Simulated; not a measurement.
Program: an electronic-structure code.

The input (input.yaml):

```yaml
accuracy: low
crystal:
  lattice:
    - [-5.141535, -3.321297, 0.0]
    - [5.141535, -3.321297, 0.0]
    - [0.0, 0.0, 5.569775]
  atoms:
    - { symbol: Si, position: [0.6707259, 0.327801, 0.68921741] }
    - { symbol: Si, position: [0.27238151, 0.31461442, 0.5862507] }
    - { symbol: Si, position: [0.93392159, 0.11218452, 0.94718012] }
    - { symbol: Si, position: [-0.03162236, 0.55669277, 0.16819267] }
    - { symbol: Ni, position: [0.09663179, 0.49960735, 0.78263038], spin: 0.8 }
    - { symbol: Ni, position: [0.83885531, 0.18672376, 0.41670814], spin: 0.8 }
    - { symbol: Ni, position: [0.32503083, 0.18979049, 0.91353253], spin: 0.8 }
    - { symbol: Ni, position: [0.59664837, 0.42060669, 0.26459738], spin: 0.8 }
    - { symbol: Si, position: [0.14284901, -0.13608408, 0.66662825] }
    - { symbol: Si, position: [0.72476611, 0.78761922, 0.5072522] }
    - { symbol: Si, position: [0.46162294, 0.60951608, 1.00992541] }
    - { symbol: Si, position: [0.47507453, 0.00092219, 0.18790707] }
    - { symbol: Ni, position: [0.55064874, -0.05608585, 0.78248399], spin: 0.8 }
    - { symbol: Ni, position: [0.29576053, 0.70324629, 0.45674342], spin: 0.8 }
    - { symbol: Ni, position: [0.84567168, 0.73107711, 0.90013247], spin: 0.8 }
    - { symbol: Ni, position: [0.02765317, -0.08039403, 0.25797624], spin: 0.8 }
    - { symbol: Cu, position: [0.15738933, 0.3215957, 0.24909792] }
magnetization:
  spin_polarized: true
basis:
  ecutwfc: 420.0
kpoints:
  mp_grid: { grid: [3, 3, 3] }
hamiltonian:
  xc: pbesol
  pseudopotentials: { kind: paw, paw: { folder: soft_1 } }
scf:
  occupations: { method: fermi_dirac, width: 0.1 }
  lower_state_search: "off"
  max_iter: 83
md:
  timestep: 2
  n_steps: 25
  ensemble: nvt_langevin
  temperature: 30000.0
  initial_velocities: maxwell_boltzmann
  seed: 251031
  friction: 0.05
```

Run as:

```bash
$ dft run input.yaml --threads 4 --pin off --max-ram 10240MiB --backend cpu --events-out ev --progress --plain --runs-dir out
```

Question: What happens when this is run, and what is wrong with the input?

Answer: The starting temperature is far beyond what bonds survive. The program accepted the input, but its numbers aren't properties of this system. The run was cut off at its time limit.

```
WARN: the starting moments were not kept: the SCF closed with an absolute magnetisation of 1.2e-5 μB, where they sum to 6.4 μB in size (8 sites). That is at most 0.1 of that sum. Measured as dr2_m measures the in/out step, that magnetisation stands 3.0e-11 eV from none, at or under the …
md step     0: t =     0.00 fs  T = 28235.3 K  F+E_penalty+E_count = -58004.53463373 eV  E_kin = 62.044799 eV  (26 SCF iters)
md step     1: t =     2.00 fs  T = 27098.9 K  F+E_penalty+E_count = -58003.29385627 eV  E_kin = 59.547771 eV  (18 SCF iters)
md step     2: t =     4.00 fs  T = 22460.2 K  F+E_penalty+E_count = -58000.50962097 eV  E_kin = 49.354589 eV  (20 SCF iters)
md step     3: t =     6.00 fs  T = 19389.7 K  F+E_penalty+E_count = -57996.86107747 eV  E_kin = 42.607355 eV  (19 SCF iters)
md step     4: t =     8.00 fs  T = 20430.2 K  F+E_penalty+E_count = -57993.79834025 eV  E_kin = 44.893787 eV  (19 SCF iters)
Error: SIGTERM received: cancelled by the caller after 7 completed SCF iterations
```

The PBEsol dynamics run behind this (17 atoms in its input) was stopped at its time limit after 4 min of wall time on 4 threads of Arm Neoverse V1, with a peak memory of 1 GiB. The host was shared, and the program was a development build.
